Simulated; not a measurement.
# CsReAs4: from a guess to a relaxed structure, part 3 of 4

Aim: relax a trial structure of CsReAs4 and see where it ends.

DFT PBE, scalar-relativistic, plane waves, PAW. The steps go on from the part before.

## Step 4: Coarse relaxation, continued

The end of the coarse run is made exact in the group found at a tolerance of 0.06 Å and reduced to its primitive cell.

Contents of input.yaml:

```yaml
crystal:
  lattice:
    - [7.0737317066, 0.0, 0.0]
    - [-3.5368658533, 6.1260313575, 0.0]
    - [0.0, 0.0, 3.3523013645]
  atoms:
    - { symbol: Cs, position: [0.0, 0.0, 0.0] }
    - { symbol: Re, position: [0.3333333333, 0.6666666667, 0.0] }
    - { symbol: As, position: [0.6666666667, 0.3333333333, 0.0] }
    - { symbol: As, position: [0.0167960261, 0.5083980131, 0.5] }
    - { symbol: As, position: [0.4916019869, 0.5083980131, 0.5] }
    - { symbol: As, position: [0.4916019869, 0.9832039739, 0.5] }
basis:
  ecutwfc: 420
kpoints:
  mp_grid: { grid: [3, 3, 6] }
hamiltonian:
  xc: pbe
scf:
  occupations: { method: gaussian, width: 0.1 }
  lower_state_search: "off"
output:
  forces: true
  stress: true
  eigenvalues: true
relax:
  adjacent_minimum: "off"
  f_tol: 0.04
  max_steps: 70
  cell: { stress_tol: 0.4 }
```

On the command line:

```bash
dft run input.yaml --threads 1 --pin off --max-ram 2560MiB --backend cpu --events-out ev --progress --plain --runs-dir out
```

Output:

```text
Warning: RAYON_NUM_THREADS=1 ignored (pool sized by the plan → 1); use --threads N
Engine: dft, aarch64-unknown-linux-gnu
Pseudopotentials: kind: paw
Pseudopotential: Cs, paw, valence charge 9, recommended cutoff 420 eV (normal), Cs.paw
Pseudopotential: Re, paw, valence charge 15, recommended cutoff 420 eV (normal), Re.paw
Pseudopotential: As, paw, valence charge 15, recommended cutoff 420 eV (normal), As.paw
Functional definition: PBE
  parameter kappa = 0.804
  parameter beta = 0.06672455060314922
  exchange = pbe_x(kappa = kappa, mu = beta*pi^2/3)
  correlation = pbe_c(beta = beta)
Crystal: 6 atoms, lattice volume = 145.268 Å³
Basis set: ecut = 420 eV, 2861 PW (Γ), exchange–correlation on 96×96×48 points (8 copies of the dense FFT grid, shifted against one another)
Bands: 51, of which v1, the nominal top of the filled ones, is band 42 counted from 1 (41 counted from 0)
Symmetry: 12 space group operations
Space group: P-6m2 (ITA 187), of the structure as read, at distance tolerance 5.3e-5 Å
k-points: 12 of 54 (time reversal used)
Non-local potential: Cs, projectors of the file, l = 0: 3, l = 1: 2, l = 2: 2, l = 3: 2
Non-local potential: Re, projectors of the file, l = 0: 3, l = 1: 2, l = 2: 2, l = 3: 1
Non-local potential: As, projectors of the file, l = 0: 2, l = 1: 2, l = 2: 3, l = 3: 1
PAW form: soft (Blöchl's): semilocal exchange-correlation on the pseudo side does not see the compensation charge
PAW one-centre angular grid: Cs, 194 points (default); XC on 64 Gauss nodes
PAW one-centre angular grid: Re, 590 points (default); XC on 64 Gauss nodes
PAW one-centre angular grid: As, 590 points (default); XC on 64 Gauss nodes
Initial density: superposition of atomic densities (neutral atoms: chi_scale 0, normalization atom), corrected by the library's trained network
Initial wavefunctions: pseudopotential atomic-orbital guess
Functional: x = pbe(κ = 0.804, μ = 0.2195149727645171), c = pbe(β = 0.06672455060314922)
SCF iter   1: F=—  HF=-35962.226007 eV  |F-HF|=—  |Δ(HF+E_count)|=         —  Δρ=7.09e-3  dr2=1.37e-1  ethr=1.77e-3  ⟨swp⟩=6.3  Hψ=2157  notcnv=0  defer=2
preconditioner: auto → Resta (q_TF=auto, 2.490 Å⁻¹)  ε∞=5.4  [insulator: Δε(μ)=0.138 eV  Ē_g=8.519 eV  σ=0.100 eV  W_gap=0.57  n_scr=32 (ndim 8)  ℏωp=18.0 eV  f_vac=0.000  D(μ)=3.40/eV (n_scr^D=20)  ε∞_Penn≈5.4]
SCF iter   2: F=—  HF=-35962.214129 eV  |F-HF|=—  |Δ(HF+E_count)|=   1.19e-2  Δρ=3.54e-3  dr2=3.10e-2  ethr=1.64e-4  ⟨swp⟩=1.0  Hψ=708  notcnv=0  defer=2
SCF iter   3: F=—  HF=-35962.211044 eV  |F-HF|=—  |Δ(HF+E_count)|=   3.09e-3  Δρ=4.95e-4  dr2=4.71e-4  ethr=3.69e-5  ⟨swp⟩=2.0  Hψ=642  notcnv=0  defer=2
SCF iter   4: F=—  HF=-35962.211160 eV  |F-HF|=—  |Δ(HF+E_count)|=   1.16e-4  Δρ=1.26e-4  dr2=3.40e-5  ethr=5.61e-7  ⟨swp⟩=2.0  Hψ=1029  notcnv=0  defer=2
SCF iter   5: F=—  HF=-35962.211148 eV  |F-HF|=—  |Δ(HF+E_count)|=   1.24e-5  Δρ=6.31e-5  dr2=7.12e-6  ethr=4.05e-8  ⟨swp⟩=2.0  Hψ=1029  notcnv=0  defer=2
SCF iter   6: F=—  HF=-35962.211149 eV  |F-HF|=—  |Δ(HF+E_count)|=   1.28e-6  Δρ=1.58e-5  dr2=7.55e-7  ethr=8.47e-9  ⟨swp⟩=2.0  Hψ=1028  notcnv=0  defer=2
SCF iter   7: F=—  HF=-35962.211149 eV  |F-HF|=—  |Δ(HF+E_count)|=   5.14e-8  Δρ=4.88e-6  dr2=1.05e-7  ethr=1.19e-10  ⟨swp⟩=9.0  Hψ=2422  notcnv=0
SCF iter   8: F=-35962.211149 eV  HF=-35962.211149 eV  |F-HF|=3.54e-9  |Δ(HF+E_count)|=   1.48e-8  Δρ=1.40e-6  dr2=7.36e-9  ethr=1.19e-10  ⟨swp⟩=4.2  Hψ=1826  notcnv=0
SCF 1 converged in 8 iterations: F = -35962.211149 eV  dr2 = 7.36e-9
relax step   1: F+E_penalty+E_count = -35962.21114892 eV  Δ(F+E_penalty+E_count) = +0.000e0 eV  max|allowed force component| = 2.104e-1 eV/Å  Δτ_max = 0.0000 Å  P = +0.234 GPa  Ω = 145.268 Å³  (8 SCF iters, dr2 threshold 1.00e-7 eV, accepted)
Crystal: 6 atoms, lattice volume = 146.676 Å³
Basis set: ecut = 420 eV, 2873 PW (Γ), exchange–correlation on 96×96×48 points (8 copies of the dense FFT grid, shifted against one another)
Initial density: handed on by an earlier stage of this run
Initial wavefunctions: those handed on with the density
iter 1 solved again at ethr=6.01e-6 eV; its pass at ethr=3.10e-3 eV (dr2=5.05e-3 eV) is discarded
SCF iter   1: F=—  HF=-35962.220241 eV  |F-HF|=—  |Δ(HF+E_count)|=         —  Δρ=1.61e-3  dr2=5.37e-3  ethr=6.01e-6  ⟨swp⟩=1.8  Hψ=2705  notcnv=0
preconditioner: auto → Kerker (q_TF=auto, 2.486 Å⁻¹)  [metal: Δε(μ)=0.013 eV  Ē_g=8.509 eV  σ=0.100 eV  W_gap=0.07  n_scr=32 (ndim 8)  ℏωp=17.9 eV  f_vac=0.000  D(μ)=4.58/eV (n_scr^D=32)]
SCF iter   2: F=—  HF=-35962.219707 eV  |F-HF|=—  |Δ(HF+E_count)|=   5.35e-4  Δρ=9.55e-4  dr2=2.37e-3  ethr=6.01e-6  ⟨swp⟩=1.0  Hψ=612  notcnv=0
SCF iter   3: F=—  HF=-35962.219290 eV  |F-HF|=—  |Δ(HF+E_count)|=   4.17e-4  Δρ=1.66e-4  dr2=1.78e-4  ethr=2.82e-6  ⟨swp⟩=2.0  Hψ=726  notcnv=0
SCF iter   4: F=—  HF=-35962.219266 eV  |F-HF|=—  |Δ(HF+E_count)|=   2.39e-5  Δρ=8.97e-5  dr2=5.99e-5  ethr=2.11e-7  ⟨swp⟩=2.1  Hψ=1049  notcnv=0
SCF iter   5: F=—  HF=-35962.219240 eV  |F-HF|=—  |Δ(HF+E_count)|=   2.62e-5  Δρ=5.46e-5  dr2=1.83e-5  ethr=7.13e-8  ⟨swp⟩=2.1  Hψ=1035  notcnv=0
SCF iter   6: F=—  HF=-35962.219234 eV  |F-HF|=—  |Δ(HF+E_count)|=   6.09e-6  Δρ=1.96e-5  dr2=1.45e-6  ethr=2.18e-8  ⟨swp⟩=2.0  Hψ=784  notcnv=0
SCF iter   7: F=-35962.219233 eV  HF=-35962.219233 eV  |F-HF|=1.49e-9  |Δ(HF+E_count)|=   1.99e-7  Δρ=7.48e-6  dr2=1.32e-7  ethr=7.14e-10  ⟨swp⟩=6.0  Hψ=2263  notcnv=0
SCF 2 converged in 7 iterations: F = -35962.219233 eV  dr2 = 1.32e-7
relax step   2: F+E_penalty+E_count = -35962.21923339 eV  Δ(F+E_penalty+E_count) = -8.084e-3 eV  max|allowed force component| = 7.393e-2 eV/Å  Δτ_max = 0.0282 Å  P = +0.304 GPa  Ω = 146.676 Å³  energy of the carried Pulay correction = -2.457e-4 eV  (7 SCF iters, dr2 threshold 6.00e-7 eV, accepted)
Crystal: 6 atoms, lattice volume = 147.060 Å³
Basis set: ecut = 420 eV, 2897 PW (Γ), exchange–correlation on 96×96×48 points (8 copies of the dense FFT grid, shifted against one another)
iter 1 solved again at ethr=4.73e-7 eV; its pass at ethr=3.10e-3 eV (dr2=3.97e-4 eV) is discarded
SCF iter   1: F=—  HF=-35962.220109 eV  |F-HF|=—  |Δ(HF+E_count)|=         —  Δρ=3.31e-4  dr2=3.77e-4  ethr=4.73e-7  ⟨swp⟩=2.0  Hψ=2533  notcnv=0
preconditioner: auto → Kerker (q_TF=auto, 2.485 Å⁻¹)  [metal: Δε(μ)=0.030 eV  Ē_g=8.493 eV  σ=0.100 eV  W_gap=0.17  n_scr=32 (ndim 8)  ℏωp=17.9 eV  f_vac=0.000  D(μ)=4.46/eV (n_scr^D=32)]
SCF iter   2: F=—  HF=-35962.220083 eV  |F-HF|=—  |Δ(HF+E_count)|=   2.54e-5  Δρ=1.93e-4  dr2=1.35e-4  ethr=4.49e-7  ⟨swp⟩=1.0  Hψ=612  notcnv=0
SCF iter   3: F=—  HF=-35962.220068 eV  |F-HF|=—  |Δ(HF+E_count)|=   1.55e-5  Δρ=2.54e-5  dr2=2.12e-6  ethr=1.61e-7  ⟨swp⟩=1.8  Hψ=632  notcnv=0
SCF iter   4: F=—  HF=-35962.220068 eV  |F-HF|=—  |Δ(HF+E_count)|=   1.84e-7  Δρ=1.23e-5  dr2=5.70e-7  ethr=2.52e-9  ⟨swp⟩=2.0  Hψ=1066  notcnv=0
iter 5 did not close the SCF: its close was put off for the readings that it lacked (scf_convergence_deferred on its scf_iter line)
SCF iter   5: F=-35962.220068 eV  HF=-35962.220068 eV  |F-HF|=1.05e-7  |Δ(HF+E_count)|=   1.63e-7  Δρ=6.15e-6  dr2=1.90e-7  ethr=6.79e-10  ⟨swp⟩=2.0  Hψ=1026  notcnv=0
SCF iter   6: F=-35962.220068 eV  HF=-35962.220068 eV  |F-HF|=2.41e-8  |Δ(HF+E_count)|=   1.86e-8  Δρ=2.05e-6  dr2=3.18e-8  ethr=2.26e-10  ⟨swp⟩=2.0  Hψ=1928  notcnv=0
SCF 3 converged in 6 iterations: F = -35962.220068 eV  dr2 = 3.18e-8
relax step   3: F+E_penalty+E_count = -35962.22006760 eV  Δ(F+E_penalty+E_count) = -8.342e-4 eV  max|allowed force component| = 3.893e-3 eV/Å  Δτ_max = 0.0040 Å  P = -0.032 GPa  Ω = 147.060 Å³  energy of the carried Pulay correction = -3.123e-4 eV  (6 SCF iters, dr2 threshold 5.48e-7 eV, accepted)
Initial wavefunctions: pseudopotential atomic-orbital guess (no wavefunctions were taken with the density)
iter 1 solved again at ethr=1.48e-7 eV; its pass at ethr=3.10e-3 eV (dr2=1.24e-4 eV) is discarded
SCF iter   1: F=—  HF=-35962.220394 eV  |F-HF|=—  |Δ(HF+E_count)|=         —  Δρ=2.16e-5  dr2=1.11e-7  ethr=1.48e-7  ⟨swp⟩=3.0  Hψ=3551  notcnv=0
preconditioner: auto → Kerker (q_TF=auto, 2.485 Å⁻¹)  [metal: Δε(μ)=0.026 eV  Ē_g=8.493 eV  σ=0.100 eV  W_gap=0.15  n_scr=32 (ndim 8)  ℏωp=17.9 eV  f_vac=0.000  D(μ)=4.48/eV (n_scr^D=32)]
SCF iter   2: F=—  HF=-35962.220398 eV  |F-HF|=—  |Δ(HF+E_count)|=   3.25e-6  Δρ=1.15e-5  dr2=5.31e-8  ethr=1.32e-10  ⟨swp⟩=2.3  Hψ=1130  notcnv=0
SCF iter   3: F=—  HF=-35962.220398 eV  |F-HF|=—  |Δ(HF+E_count)|=   6.58e-7  Δρ=3.45e-6  dr2=1.77e-8  ethr=6.32e-11  ⟨swp⟩=2.2  Hψ=983  notcnv=0
SCF iter   4: F=—  HF=-35962.220398 eV  |F-HF|=—  |Δ(HF+E_count)|=   4.20e-8  Δρ=9.91e-7  dr2=6.24e-9  ethr=2.11e-11  ⟨swp⟩=2.1  Hψ=1091  notcnv=0
iter 5 did not close the SCF: its close was put off for the readings that it lacked (scf_convergence_deferred on its scf_iter line)
SCF iter   5: F=-35962.220398 eV  HF=-35962.220398 eV  |F-HF|=7.49e-10  |Δ(HF+E_count)|=  1.53e-10  Δρ=3.98e-7  dr2=9.47e-10  ethr=7.43e-12  ⟨swp⟩=2.0  Hψ=768  notcnv=0
SCF iter   6: F=-35962.220398 eV  HF=-35962.220398 eV  |F-HF|=1.46e-11  |Δ(HF+E_count)|=  3.71e-10  Δρ=9.87e-8  dr2=2.35e-11  ethr=1.13e-12  ⟨swp⟩=2.0  Hψ=1770  notcnv=0
SCF 4 converged in 6 iterations: F = -35962.220398 eV  dr2 = 2.35e-11
relax step   4: F+E_penalty+E_count = -35962.22039828 eV  Δ(F+E_penalty+E_count) = -3.307e-4 eV  max|allowed force component| = 3.888e-3 eV/Å  Δτ_max = 0.0000 Å  P = -0.031 GPa  Ω = 147.060 Å³  stress off target by 1.04e-1 GPa  SCF on the basis re-selected at this cell (its energy is not comparable with the rows above)  (6 SCF iters)
basis re-selected at this cell: Δ(F+E_penalty+E_count) = -3.307e-4 eV, ΔP = +0.001 GPa vs the last step (what re-selecting the basis moved, of the pressure what is left beyond the Pulay correction that the steps carried, after the strain that the cell walked since its last selection, with what the two solves' SCF thresholds leave and, on support functions, any second-order correction that the steps lacked; it is no measure of the basis error at this ecutwfc). This SCF's stress stands 1.04e-1 GPa from its target on what of the cell is left free (relax.cell.stress_tol is 4.00e-1 GPa) and its largest allowed force component is 3.89e-3 eV/Å (relax.f_tol is 4.00e-2 eV/Å): within both
SCF converged after 6 iterations
Free energy (F): -35962.220398 eV
Harris-Foulkes:  -35962.220398 eV  (|F-HF|=1.46e-11)
Internal energy: -35962.198018 eV  (E = F + TS)
E sigma→0 (E₀):  -35962.209208 eV
Entropy (-TS):   -0.022380 eV (-3.730 meV/atom)
Fermi energy:    10.534247 eV
--- Per-component energies (eV) ---
  E_band       = -1191.980271
  E_kinetic    = 1092.198039
  E_local      = -10332.473965  (includes V_loc(G=0)·N_el)
  E_nonlocal   = -2600.202407
  E_hartree    = 5314.579907
  E_xc         = -893.538282
  E_vxc        = -745.615305  (∫ρ·V_xc dr)
  E_paw        = -21066.194478  (= ΣΔE_a)
  E_vpaw       = 764.953557  (= ΣTr[D̂ρ^β])
  E_aug_tail   = -0.000052  (compensation charges beyond the density's cutoff)
  E_ewald      = -7476.566780
  E_smearing   = -0.022380  (= −TS)
  E_closure    = 0.000000  (closes the sum)
  Σ components = -35962.220398   (vs F -35962.220398, Δ=0.00e0)
--- Forces (eV/Å), atoms counted from 1 ---
  atom   1  Cs    -0.00000000     0.00000000     0.00000000
  atom   2  Re    -0.00000000     0.00000000     0.00000000
  atom   3  As     0.00000000    -0.00000000    -0.00000000
  atom   4  As    -0.00336678    -0.00194381    -0.00000000
  atom   5  As     0.00336678    -0.00194381     0.00000000
  atom   6  As     0.00000000     0.00388762     0.00000000
  max |Σ_I F_I| component: 1.11e-16 eV/Å
--- Stress (GPa, compression-positive) ---
        0.005639       0.000000       0.000000
        0.000000       0.005639      -0.000000
        0.000000      -0.000000      -0.103915
  P = ⅓ Tr σ = -0.0309 GPa (-0.309 kbar)
--- Band table (eV; the first three rows and the last of 12) ---
  k-point 0: bands = ["-69.4426", "-31.3623", "-31.3537", "-31.3537", "-25.5526", "-25.5322", "-25.5322", "-25.4883", "-25.4883", "-24.9902", "-24.9861", "-24.9861", "-24.9840", "-24.9840", "-24.9817", "-24.9817", "-24.9807", "-24.9799", "-24.9754", "-24.9754", "-24.9746", "-24.9719", "-24.9719", "-24.9710", "-11.9332", "-3.0507", "-0.3767", "-0.3767", "0.1739", "1.1371", "1.1371", "2.8906", "6.6836", "6.6836", "6.7497", "8.0665", "8.0665", "8.4257", "8.4257", "9.7840", "9.9017", "10.6301", "12.0702", "12.0702", "13.1110", "13.2230", "13.2230", "13.7165", "14.2710", "14.2710", "14.3165"]
  k-point 1: bands = ["-69.4419", "-31.3855", "-31.3516", "-31.3516", "-25.5498", "-25.5328", "-25.5328", "-25.4884", "-25.4884", "-24.9901", "-24.9871", "-24.9871", "-24.9826", "-24.9824", "-24.9824", "-24.9814", "-24.9814", "-24.9773", "-24.9746", "-24.9733", "-24.9733", "-24.9724", "-24.9724", "-24.9717", "-11.8141", "-2.7058", "-0.1860", "-0.1860", "0.4511", "1.2826", "1.2826", "1.9358", "6.2848", "6.2848", "6.4668", "7.6540", "8.2683", "8.2683", "8.6361", "8.6361", "10.8644", "11.0589", "11.0589", "11.6822", "12.0254", "12.2491", "12.2491", "14.1763", "15.0760", "15.0760", "15.3824"]
  k-point 2: bands = ["-69.4407", "-31.4318", "-31.3474", "-31.3474", "-25.5444", "-25.5339", "-25.5339", "-25.4886", "-25.4886", "-24.9914", "-24.9864", "-24.9864", "-24.9848", "-24.9819", "-24.9819", "-24.9810", "-24.9810", "-24.9745", "-24.9738", "-24.9738", "-24.9731", "-24.9721", "-24.9686", "-24.9686", "-11.5571", "-1.7281", "0.2541", "0.2541", "0.3199", "0.8964", "1.6047", "1.6047", "4.7898", "5.7679", "5.7679", "7.1867", "7.7963", "7.7963", "8.9221", "8.9221", "10.1686", "10.1686", "10.5416", "11.4264", "11.7794", "11.7794", "12.6937", "14.9405", "14.9405", "15.4039", "15.7394"]
  k-point 11: bands = ["-69.4400", "-31.4548", "-31.3453", "-31.3453", "-25.5416", "-25.5345", "-25.5345", "-25.4886", "-25.4886", "-24.9911", "-24.9864", "-24.9849", "-24.9848", "-24.9832", "-24.9829", "-24.9807", "-24.9800", "-24.9755", "-24.9743", "-24.9742", "-24.9738", "-24.9690", "-24.9669", "-24.9664", "-11.4170", "-0.3367", "-0.1314", "-0.0650", "0.0923", "0.5706", "1.7232", "1.8441", "4.8975", "4.9961", "5.7298", "7.3815", "7.4742", "7.8824", "9.2209", "9.4810", "9.4835", "9.5740", "10.3959", "10.7060", "11.2233", "11.5206", "12.3071", "13.6940", "14.1701", "15.0000", "15.0579"]
--- Relaxed structure (3 steps of the walk, 3 accepted, 1 SCFs on fresh bases) ---
  F+E_penalty+E_count = -35962.22039828 eV   max|allowed force component| = 3.888e-3 eV/Å   (the final SCF, on the basis selected at the relaxed cell)
  cell:  # Å, volume = 147.0595 Å³
    - [7.114107019504698, 2.2412800997342875e-18, -8.612794819884558e-19]
    - [-3.557053509752349, 6.160997404132266, 4.306397409942281e-19]
    - [-4.081676408486098e-19, 1.2281740635124462e-34, 3.355225845399202]
  atoms:
    - { symbol: Cs, position: [-2.1535632404878972e-17, -2.0559685642523e-17, 2.872548937249993e-35] }
    - { symbol: Re, position: [0.33333333333333326, 0.6666666666666666, -1.3352367396659954e-35] }
    - { symbol: As, position: [0.6666666666666665, 0.33333333333333326, -1.2037062152420224e-34] }
    - { symbol: As, position: [0.020740103214649724, 0.5103700516073247, 0.49999999999999994] }
    - { symbol: As, position: [0.48962994839267504, 0.5103700516073247, 0.49999999999999994] }
    - { symbol: As, position: [0.48962994839267504, 0.9792598967853501, 0.49999999999999994] }
```

Wall time 35 s (1 thread of Arm Neoverse V2, shared host); peak memory 0.41 GiB.

Step by step:

```
step  energy from step 1 (eV/cell)  largest force component (eV/Å)  pressure (GPa)  volume (Å³)
   1                        0.0000                          0.2104            0.23       145.27
   2                       -0.0081                          0.0739            0.30       146.68
   3                       -0.0089                          0.0039           -0.03       147.06
   4                       -0.0092                          0.0039           -0.03       147.06
```

Step 1 is the start. Step 4 repeats the geometry before it on a plane-wave basis chosen anew for that cell, so its energy need not be comparable with the rows above.

|  | before | after | change |
| --- | --- | --- | --- |
| a (Å) | 7.074 | 7.114 | +0.6 % |
| b (Å) | 7.074 | 7.114 | +0.6 % |
| c (Å) | 3.352 | 3.355 | +0.1 % |
| volume (Å³/atom) | 24.21 | 24.51 | +1.2 % |
| shortest distance (Å) | 2.563 | 2.554 | -0.4 % |
| space group (0.01 Å) | P-6m2 | P-6m2 | same |

Forces and stress were held to the start's 12 operations: a distortion of lower symmetry was not tested.

## Step 5: Spin check on a coarse mesh

Contents of input.yaml:

```yaml
crystal:
  lattice:
    - [7.1141070195, 0.0, 0.0]
    - [-3.5570535098, 6.1609974041, 0.0]
    - [0.0, 0.0, 3.3552258454]
  atoms:
    - { symbol: Cs, position: [0.0, 0.0, 0.0] }
    - { symbol: Re, position: [0.3333333333, 0.6666666667, 0.0], spin: 1.0 }
    - { symbol: As, position: [0.6666666667, 0.3333333333, 0.0] }
    - { symbol: As, position: [0.0207401032, 0.5103700516, 0.5] }
    - { symbol: As, position: [0.4896299484, 0.5103700516, 0.5] }
    - { symbol: As, position: [0.4896299484, 0.9792598968, 0.5] }
basis:
  ecutwfc: 420
kpoints:
  mp_grid: { grid: [3, 3, 6] }
hamiltonian:
  xc: pbe
scf:
  occupations: { method: gaussian, width: 0.1 }
  lower_state_search: "off"
output:
  forces: true
  stress: true
  eigenvalues: true
  populations: true
magnetization:
  spin_polarized: true
```

On the command line:

```bash
dft run input.yaml --threads 1 --pin off --max-ram 2560MiB --backend cpu --events-out ev --progress --plain --runs-dir out
```

Output (excerpt; [...] marks lines left out):

```text
[...]
SCF converged after 18 iterations
Magnetization: -0.0001 μB (42.0000 up, 42.0000 down)
Absolute magnetization: 0.0001 μB (∫|ρ↑−ρ↓|, with the PAW one-centre terms)
Spin contamination: 0.0000 ħ² per cell (⟨S²⟩ above its minimum at these occupations)
[...]
        0.000000       0.000000      -0.103915
  P = ⅓ Tr σ = -0.0309 GPa (-0.309 kbar)
--- Band table (eV; the first three rows and the last of 24) ---
[...]
--- Löwdin populations: 6 sites ---
  site symbol       q [e]    m [muB]
     0     Cs      8.2238    -0.0000
     1     Re     14.7252    -0.0000
     2     As     14.9163    -0.0000
     3     As     15.2449     0.0000
     4     As     15.2449     0.0000
     5     As     15.2449     0.0000
  spilling = 0.004761 (of n_electrons = 84.000000)
```

It took 34 s on 1 thread of Arm Neoverse V2, shared host; peak memory 0.45 GiB.

By site:

```csv
atom,Löwdin electrons
Cs1,8.22
Re2,14.73
As3,14.92
As4,15.25
As5,15.25
As6,15.25
```

The Löwdin counts miss 0.40 of the 84 electrons, which the atomic orbitals do not span, so they are no charges.

The same cell is solved with trial moments on Re. The largest site moment that stays is 0.00 μB and the cell's total 0.00 μB. The workflow keeps spin only above 0.25 μB on a site, so the next run goes without spin.

[end of part 3 of 4]
